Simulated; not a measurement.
**MnIr: biaxial against axial strain**

This session takes MnIr and sets out to map the energy over biaxial and axial strain.

Program: an electronic-structure code. Level of theory: DFT PBEsol, scalar-relativistic, plane waves, PAW. These are calculated values, not measurements.

1 further run of the same task is left out (it didn't finish).

### Step 1. Starting point

Symmetry: R-3m, No. 166, trigonal system. Conventional cell: a = 2.649 Å, b = 2.649 Å, c = 12.720 Å, α = 90.00°, β = 90.00°, γ = 120.00°. Mn (site symmetry -3m) has 6 Ir at 2.61 Å and 6 Mn at 2.65 Å as nearest neighbours. Ir (site symmetry -3m) has 6 Mn at 2.61 Å and 6 Ir at 2.65 Å as nearest neighbours.

Coordinates:

```cif
data_structure
_symmetry_space_group_name_H-M 'R-3m:H'
_symmetry_Int_Tables_number 166
_cell_length_a 2.6492
_cell_length_b 2.6492
_cell_length_c 12.7196
_cell_angle_alpha 90.000
_cell_angle_beta 90.000
_cell_angle_gamma 120.000
_cell_volume 77.31
loop_
_atom_site_label
_atom_site_type_symbol
_atom_site_symmetry_multiplicity
_atom_site_Wyckoff_symbol
_atom_site_fract_x
_atom_site_fract_y
_atom_site_fract_z
_atom_site_occupancy
Mn1 Mn 3 b 0.66667 0.33333 0.83333 1
Ir1 Ir 3 a 0.00000 0.00000 0.00000 1
```

It goes back to an entry of the Materials Project, which need not be the stable form.

No relaxation comes first: the listed cell is the starting point.

### Step 2. The undisturbed cell

input.yaml

```yaml
crystal:
  lattice:
    - [1.3245967099, 0.764756267, 4.2398614195]
    - [-1.3245967099, 0.764756267, 4.2398614195]
    - [0.0, -1.5295125341, 4.2398614195]
  atoms:
    - { symbol: Mn, position: [0.5, 0.5, 0.5], spin: 1.25 }
    - { symbol: Ir, position: [0.0, 0.0, 0.0], spin: -0.16 }
basis:
  ecutwfc: 420
kpoints:
  mp_grid: { grid: [24, 24, 24] }
hamiltonian:
  xc: pbesol
scf:
  occupations: { method: gaussian, width: 0.15 }
output:
  forces: true
  stress: true
  eigenvalues: true
  populations: true
magnetization:
  spin_polarized: true
```

On the command line:

```
$ dft run input.yaml --threads 1 --pin off --max-ram 2560MiB --backend cpu --events-out ev --progress --plain --runs-dir out
```

The program printed, shortened:

```text
Warning: RAYON_NUM_THREADS=1 ignored (pool sized by the plan → 1); use --threads N
[...]
Pseudopotentials: kind: paw
Pseudopotential: Mn, paw, valence charge 15, recommended cutoff 420 eV (normal), Mn.paw
Pseudopotential: Ir, paw, valence charge 17, recommended cutoff 420 eV (normal), Ir.paw
Functional definition: PBEsol
[...]
Crystal: 2 atoms, lattice volume = 25.770 Å³
Basis set: ecut = 420 eV, 525 PW (Γ), FFT grids on a1−a3, a2−a3, a3, exchange–correlation on 36×36×64 points (8 copies of the dense FFT grid, shifted against one another)
Bands: 21, of which v1, the nominal top of the filled ones, is band 16 counted from 1 (15 counted from 0)
Symmetry: 12 space group operations
Space group: R-3m (ITA 166), of the structure as read, at distance tolerance 3.0e-5 Å
Magnetic group: BNS 166.97 (UNI 1327), of the structure as read, at distance tolerance 3.0e-5 Å
k-points: 1313 of 13824
[...]
Starting moments: Σ|m| = 1.41 μB on 2 of 2 sites
[...]
SCF iter   1: F=—  HF=-15668.681235 eV  |F-HF|=—  |Δ(HF+E_count)|=         —  Δρ=9.38e-2 (↑9.38e-2 ↓3.78e-2)  dr2=2.54e0  dr2_m=4.62e-1  M=0.525 μB ∫|m|=0.618 μB  β_m=0.30  ethr=3.10e-3  ⟨swp⟩=4.2  Hψ=201610  notcnv=0
[...]
SCF iter  12: F=-15667.905291 eV  HF=-15667.905291 eV  |F-HF|=5.50e-8  |Δ(HF+E_count)|=   1.88e-8  Δρ=6.62e-6 (↑6.62e-6 ↓5.60e-6)  dr2=5.79e-8  dr2_m=1.52e-10  M=1.241 μB ∫|m|=1.371 μB  ethr=2.90e-11  ⟨swp⟩=3.3  Hψ=164943  notcnv=0
[...]
SCF converged after 12 iterations
Magnetization: 1.2409 μB (16.6204 up, 15.3796 down)
Absolute magnetization: 1.3729 μB (∫|ρ↑−ρ↓|, with the PAW one-centre terms)
Spin contamination: 0.0581 ħ² per cell (⟨S²⟩ above its minimum at these occupations)
Per-site moments (μB) at R_I (Å): [(1.2571937820035357, 1.0783159340876358), (-0.03834458568658486, 1.0783159340876358)]
Free energy (F): -15667.905291 eV
[...]
E sigma→0 (E₀):  -15667.892976 eV
Entropy (-TS):   -0.024630 eV (-12.315 meV/atom)
Fermi energy:    22.376293 eV
[...]
--- Forces (eV/Å), atoms counted from 1 ---
  atom   1  Mn     0.00000000     0.00000000    -0.00000000
  atom   2  Ir     0.00000000     0.00000000     0.00000000
[...]
--- Stress (GPa, compression-positive) ---
       -7.950917       0.000000       0.000000
        0.000000      -7.950917      -0.000000
        0.000000      -0.000000      -7.533473
  P = ⅓ Tr σ = -7.8118 GPa (-78.118 kbar)
--- Band table (eV; the first three rows and the last of 2626) ---
  k-point 0 ↑: bands = ["-70.3426", "-57.2915", "-27.2458", "-26.8454", "-26.8454", "-26.1238", "-25.9367", "-25.9367", "12.2294", "15.7380", "18.6978", "18.6978", "20.2642", "20.2642", "20.3207", "21.7909", "21.7909", "22.2370", "23.4230", "23.4230", "30.4045"]
[...]
--- Löwdin populations: 2 sites ---
  site symbol       q [e]    m [muB]
     0     Mn     14.7780     1.3058
     1     Ir     16.8259    -0.0474
  spilling = 0.012380 (of n_electrons = 32.000000)
```

Run time: 98 s. Hardware: 1 thread of AMD EPYC 7R43 (Zen 3), shared host; peak memory 1.3 GiB.

By site:

```
atom  moment in the atom's sphere (μB)  Löwdin electrons
 Mn1                              1.26             14.78
 Ir2                             -0.04             16.83
```

The Löwdin counts miss 0.40 of the 32 electrons, which the atomic orbitals do not span, so they are no charges.

The reference gives a free energy of -15667.9053 eV, pressure -7.81 GPa, largest force 0.000 eV/Å and gap on the mesh none (metal).

### Step 3. Next: biaxial against axial strain

The cell is strained by p along both x and y and by q along z, with fractional coordinates fixed.

### Step 4. At p = -0.050, q = -0.050

Edit input.yaml of step 2 so:

```diff
@@ -2,5 +2,5 @@
   lattice:
-    - [1.3245967099, 0.764756267, 4.2398614195]
-    - [-1.3245967099, 0.764756267, 4.2398614195]
-    - [0.0, -1.5295125341, 4.2398614195]
+    - [1.2583668744, 0.7265184537, 4.0278683485]
+    - [-1.2583668744, 0.7265184537, 4.0278683485]
+    - [0.0, -1.4530369074, 4.0278683485]
   atoms:
```

On the command line:

```
$ dft run input.yaml --threads 1 --pin off --max-ram 2560MiB --backend cpu --events-out ev --progress --plain --runs-dir out
```

The program printed, shortened:

```text
Warning: RAYON_NUM_THREADS=1 ignored (pool sized by the plan → 1); use --threads N
[...]
[... 4 set-up lines as earlier in the session ...]
[...]
Crystal: 2 atoms, lattice volume = 22.094 Å³
Basis set: ecut = 420 eV, 427 PW (Γ), FFT grids on a1−a3, a2−a3, a3, exchange–correlation on 36×36×60 points (8 copies of the dense FFT grid, shifted against one another)
Bands: 21, of which v1, the nominal top of the filled ones, is band 16 counted from 1 (15 counted from 0)
[... 1 set-up line as earlier in the session ...]
Space group: R-3m (ITA 166), of the structure as read, at distance tolerance 2.8e-5 Å
Magnetic group: BNS 166.97 (UNI 1327), of the structure as read, at distance tolerance 2.8e-5 Å
k-points: 1313 of 13824
[...]
Starting moments: Σ|m| = 1.41 μB on 2 of 2 sites
[...]
WARN: the starting moments were not kept: the SCF closed with an absolute magnetisation of 6.2e-6 μB, where they sum to 1.41 μB in size (2 sites). That is at most 0.1 of that sum. Measured as dr2_m measures the in/out step, that magnetisation stands 5.3e-11 eV from none, at or under the [...]
SCF converged after 13 iterations
Magnetization: -0.0000 μB (16.0000 up, 16.0000 down)
Absolute magnetization: 0.0000 μB (∫|ρ↑−ρ↓|, with the PAW one-centre terms)
Spin contamination: 0.0000 ħ² per cell (⟨S²⟩ above its minimum at these occupations)
Per-site moments (μB) at R_I (Å): [(-5.763537190835766e-6, 1.0244001373828007), (-2.5607274317477508e-8, 1.0244001373828007)]
Free energy (F): -15667.503939 eV
[...]
E sigma→0 (E₀):  -15667.491712 eV
Entropy (-TS):   -0.024454 eV (-12.227 meV/atom)
Fermi energy:    26.848399 eV
[...]
--- Forces (eV/Å), atoms counted from 1 ---
  atom   1  Mn    -0.00000000    -0.00000000     0.00000000
  atom   2  Ir    -0.00000000     0.00000000     0.00000000
[...]
--- Stress (GPa, compression-positive) ---
       54.590586       0.000000       0.000000
        0.000000      54.590586       0.000000
        0.000000       0.000000      49.886002
  P = ⅓ Tr σ = 53.0224 GPa (530.224 kbar)
--- Band table (eV; the first three rows and the last of 2626) ---
[... band rows left out ...]
[...]
--- Löwdin populations: 2 sites ---
  site symbol       q [e]    m [muB]
     0     Mn     14.8714    -0.0000
     1     Ir     16.7572    -0.0000
  spilling = 0.011604 (of n_electrons = 32.000000)
```

Wall time 5 min (1 thread of AMD EPYC 7R43 (Zen 3), shared host); peak memory 1.6 GiB.

Site by site:

```
atom  Löwdin electrons
 Mn1             14.87
 Ir2             16.76
```

The Löwdin counts miss 0.37 of the 32 electrons, which the atomic orbitals do not span, so they are no charges.

### Step 5. Point p = -0.050, q = 0.000

Edit input.yaml of step 4 so:

```diff
@@ -2,5 +2,5 @@
   lattice:
-    - [1.2583668744, 0.7265184537, 4.0278683485]
-    - [-1.2583668744, 0.7265184537, 4.0278683485]
-    - [0.0, -1.4530369074, 4.0278683485]
+    - [1.2583668744, 0.7265184537, 4.2398614195]
+    - [-1.2583668744, 0.7265184537, 4.2398614195]
+    - [0.0, -1.4530369074, 4.2398614195]
   atoms:
```

On the command line:

```
$ dft run input.yaml --threads 1 --pin off --max-ram 2560MiB --backend cpu --events-out ev --progress --plain --runs-dir out
```

The program printed, shortened:

```text
[...]
WARN: the starting moments were not kept: the SCF closed with an absolute magnetisation of 4.3e-5 μB, where they sum to 1.41 μB in size (2 sites). That is at most 0.1 of that sum. Measured as dr2_m measures the in/out step, that magnetisation stands 2.4e-9 eV from none, at or under the [...]
SCF converged after 15 iterations
Magnetization: -0.0000 μB (16.0000 up, 16.0000 down)
Absolute magnetization: 0.0000 μB (∫|ρ↑−ρ↓|, with the PAW one-centre terms)
Spin contamination: 0.0000 ħ² per cell (⟨S²⟩ above its minimum at these occupations)
Per-site moments (μB) at R_I (Å): [(-3.965025798628482e-5, 1.0381526713984706), (1.8577839572531806e-6, 1.0381526713984706)]
Free energy (F): -15667.682954 eV
[...]
E sigma→0 (E₀):  -15667.668831 eV
Entropy (-TS):   -0.028245 eV (-14.123 meV/atom)
Fermi energy:    25.271528 eV
[...]
--- Forces (eV/Å), atoms counted from 1 ---
  atom   1  Mn     0.00000000    -0.00000000     0.00000000
  atom   2  Ir    -0.00000000    -0.00000000     0.00000000
[...]
--- Stress (GPa, compression-positive) ---
       41.879177       0.000000       0.000000
        0.000000      41.879177      -0.000000
        0.000000      -0.000000       2.548883
  P = ⅓ Tr σ = 28.7691 GPa (287.691 kbar)
--- Band table (eV; the first three rows and the last of 2626) ---
  k-point 0 ↑: bands = ["-67.7365", "-53.7636", "-24.6586", "-24.0417", "-24.0417", "-22.6252", "-22.3191", "-22.3191", "14.2757", "17.7990", "21.1203", "21.1203", "22.9303", "23.5312", "23.5312", "24.6531", "25.2880", "25.2880", "26.8031", "26.8031", "33.8632"]
[...]
--- Löwdin populations: 2 sites ---
  site symbol       q [e]    m [muB]
     0     Mn     14.8402    -0.0000
     1     Ir     16.7802     0.0000
  spilling = 0.011863 (of n_electrons = 32.000000)
```

It took 5.8 min on 1 thread of AMD EPYC 7R43 (Zen 3), shared host; peak memory 1.6 GiB.

### Step 6. Point p = -0.050, q = 0.050

Edit input.yaml of step 5 so:

```diff
@@ -2,5 +2,5 @@
   lattice:
-    - [1.2583668744, 0.7265184537, 4.2398614195]
-    - [-1.2583668744, 0.7265184537, 4.2398614195]
-    - [0.0, -1.4530369074, 4.2398614195]
+    - [1.2583668744, 0.7265184537, 4.4518544905]
+    - [-1.2583668744, 0.7265184537, 4.4518544905]
+    - [0.0, -1.4530369074, 4.4518544905]
   atoms:
```

On the command line:

```
$ dft run input.yaml --threads 1 --pin off --max-ram 2560MiB --backend cpu --events-out ev --progress --plain --runs-dir out
```

The program printed, shortened:

```text
Warning: RAYON_NUM_THREADS=1 ignored (pool sized by the plan → 1); use --threads N
[...]
[... 4 set-up lines as earlier in the session ...]
[...]
Crystal: 2 atoms, lattice volume = 24.420 Å³
Basis set: ecut = 420 eV, 477 PW (Γ), FFT grids on a1−a3, a2−a3, a3, exchange–correlation on 36×36×64 points (8 copies of the dense FFT grid, shifted against one another)
Bands: 21, of which v1, the nominal top of the filled ones, is band 16 counted from 1 (15 counted from 0)
[... 1 set-up line as earlier in the session ...]
Space group: R-3m (ITA 166), of the structure as read, at distance tolerance 2.9e-5 Å
Magnetic group: BNS 166.97 (UNI 1327), of the structure as read, at distance tolerance 2.9e-5 Å
k-points: 1313 of 13824
[...]
Absolute magnetization: 1.2103 μB (∫|ρ↑−ρ↓|, with the PAW one-centre terms)
Spin contamination: 0.0582 ħ² per cell (⟨S²⟩ above its minimum at these occupations)
Per-site moments (μB) at R_I (Å): [(1.090106136753953, 1.0381526713984706), (-0.05496459053858977, 1.0381526713984706)]
Free energy (F): -15667.594525 eV
[...]
E sigma→0 (E₀):  -15667.582077 eV
Entropy (-TS):   -0.024895 eV (-12.448 meV/atom)
Fermi energy:    23.916140 eV
[...]
--- Forces (eV/Å), atoms counted from 1 ---
  atom   1  Mn    -0.00000000     0.00000000     0.00000000
  atom   2  Ir     0.00000000     0.00000000     0.00000000
[...]
--- Stress (GPa, compression-positive) ---
       35.819994       0.000000       0.000000
        0.000000      35.819994      -0.000000
        0.000000      -0.000000     -24.210719
  P = ⅓ Tr σ = 15.8098 GPa (158.098 kbar)
--- Band table (eV; the first three rows and the last of 2626) ---
[... band rows left out ...]
[...]
--- Löwdin populations: 2 sites ---
  site symbol       q [e]    m [muB]
     0     Mn     14.7971     1.1414
     1     Ir     16.8167    -0.0660
  spilling = 0.012069 (of n_electrons = 32.000000)
```

Wall time 99 s (1 thread of AMD EPYC 7R43 (Zen 3), shared host); peak memory 1.2 GiB.

### Step 7. At p = 0.000, q = -0.050

Edit input.yaml of step 6 so:

```diff
@@ -2,5 +2,5 @@
   lattice:
-    - [1.2583668744, 0.7265184537, 4.4518544905]
-    - [-1.2583668744, 0.7265184537, 4.4518544905]
-    - [0.0, -1.4530369074, 4.4518544905]
+    - [1.3245967099, 0.764756267, 4.0278683485]
+    - [-1.3245967099, 0.764756267, 4.0278683485]
+    - [0.0, -1.5295125341, 4.0278683485]
   atoms:
```

On the command line:

```
$ dft run input.yaml --threads 1 --pin off --max-ram 2560MiB --backend cpu --events-out ev --progress --plain --runs-dir out
```

The program printed, shortened:

```text
[...]
SCF converged after 13 iterations
Magnetization: 0.9522 μB (16.4761 up, 15.5239 down)
Absolute magnetization: 1.0188 μB (∫|ρ↑−ρ↓|, with the PAW one-centre terms)
Spin contamination: 0.0328 ħ² per cell (⟨S²⟩ above its minimum at these occupations)
Per-site moments (μB) at R_I (Å): [(0.9292418344952132, 1.0431715958076972), (-0.0038032433786169915, 1.0431715958076972)]
Free energy (F): -15667.834765 eV
[...]
E sigma→0 (E₀):  -15667.821489 eV
Entropy (-TS):   -0.026552 eV (-13.276 meV/atom)
Fermi energy:    23.823004 eV
[...]
--- Forces (eV/Å), atoms counted from 1 ---
  atom   1  Mn    -0.00000000     0.00000000     0.00000000
  atom   2  Ir     0.00000000     0.00000000     0.00000000
[...]
--- Stress (GPa, compression-positive) ---
       -1.636907       0.000000      -0.000000
        0.000000      -1.636907      -0.000000
       -0.000000      -0.000000      27.136617
  P = ⅓ Tr σ = 7.9543 GPa (79.543 kbar)
--- Band table (eV; the first three rows and the last of 2626) ---
  k-point 0 ↑: bands = ["-69.0456", "-55.7017", "-26.0283", "-25.5625", "-25.5625", "-24.4944", "-24.3666", "-24.3666", "13.3077", "16.8657", "19.7714", "19.7714", "21.2790", "21.2790", "22.1168", "23.4169", "23.4169", "24.2963", "25.2151", "25.2151", "33.3037"]
[...]
--- Löwdin populations: 2 sites ---
  site symbol       q [e]    m [muB]
     0     Mn     14.8191     0.9707
     1     Ir     16.7972    -0.0080
  spilling = 0.011990 (of n_electrons = 32.000000)
```

Run time: 3.3 min. Hardware: 1 thread of AMD EPYC 7R43 (Zen 3), shared host; peak memory 1.3 GiB.

### Step 8. Point p = 0.000, q = 0.050

Edit input.yaml of step 7 so:

```diff
@@ -2,5 +2,5 @@
   lattice:
-    - [1.3245967099, 0.764756267, 4.0278683485]
-    - [-1.3245967099, 0.764756267, 4.0278683485]
-    - [0.0, -1.5295125341, 4.0278683485]
+    - [1.3245967099, 0.764756267, 4.4518544905]
+    - [-1.3245967099, 0.764756267, 4.4518544905]
+    - [0.0, -1.5295125341, 4.4518544905]
   atoms:
```

On the command line:

```
$ dft run input.yaml --threads 1 --pin off --max-ram 2560MiB --backend cpu --events-out ev --progress --plain --runs-dir out
```

The program printed, shortened:

```text
Warning: RAYON_NUM_THREADS=1 ignored (pool sized by the plan → 1); use --threads N
[...]
[... 4 set-up lines as earlier in the session ...]
[...]
Crystal: 2 atoms, lattice volume = 27.058 Å³
Basis set: ecut = 420 eV, 543 PW (Γ), FFT grids on a1−a3, a2−a3, a3, exchange–correlation on 36×36×64 points (8 copies of the dense FFT grid, shifted against one another)
Bands: 21, of which v1, the nominal top of the filled ones, is band 16 counted from 1 (15 counted from 0)
[... 2 set-up lines as earlier in the session ...]
Magnetic group: BNS 166.97 (UNI 1327), of the structure as read, at distance tolerance 3.0e-5 Å
k-points: 1313 of 13824
[...]
Absolute magnetization: 1.6615 μB (∫|ρ↑−ρ↓|, with the PAW one-centre terms)
Spin contamination: 0.0939 ħ² per cell (⟨S²⟩ above its minimum at these occupations)
Per-site moments (μB) at R_I (Å): [(1.5031643179887926, 1.0927922856709835), (-0.08523049816220618, 1.0927922856709835)]
Free energy (F): -15667.745552 eV
[...]
E sigma→0 (E₀):  -15667.732956 eV
Entropy (-TS):   -0.025191 eV (-12.595 meV/atom)
Fermi energy:    21.070869 eV
[...]
--- Forces (eV/Å), atoms counted from 1 ---
  atom   1  Mn     0.00000000     0.00000000    -0.00000000
  atom   2  Ir     0.00000000    -0.00000000     0.00000000
[...]
--- Stress (GPa, compression-positive) ---
      -11.700904       0.000000       0.000000
        0.000000     -11.700904       0.000000
        0.000000       0.000000     -30.350773
  P = ⅓ Tr σ = -17.9175 GPa (-179.175 kbar)
--- Band table (eV; the first three rows and the last of 2626) ---
[... band rows left out ...]
[...]
--- Löwdin populations: 2 sites ---
  site symbol       q [e]    m [muB]
     0     Mn     14.7485     1.5595
     1     Ir     16.8489    -0.0997
  spilling = 0.012581 (of n_electrons = 32.000000)
```

It took 1.7 min on 1 thread of AMD EPYC 7R43 (Zen 3), shared host; peak memory 1.3 GiB.

[end of part 1 of 2]
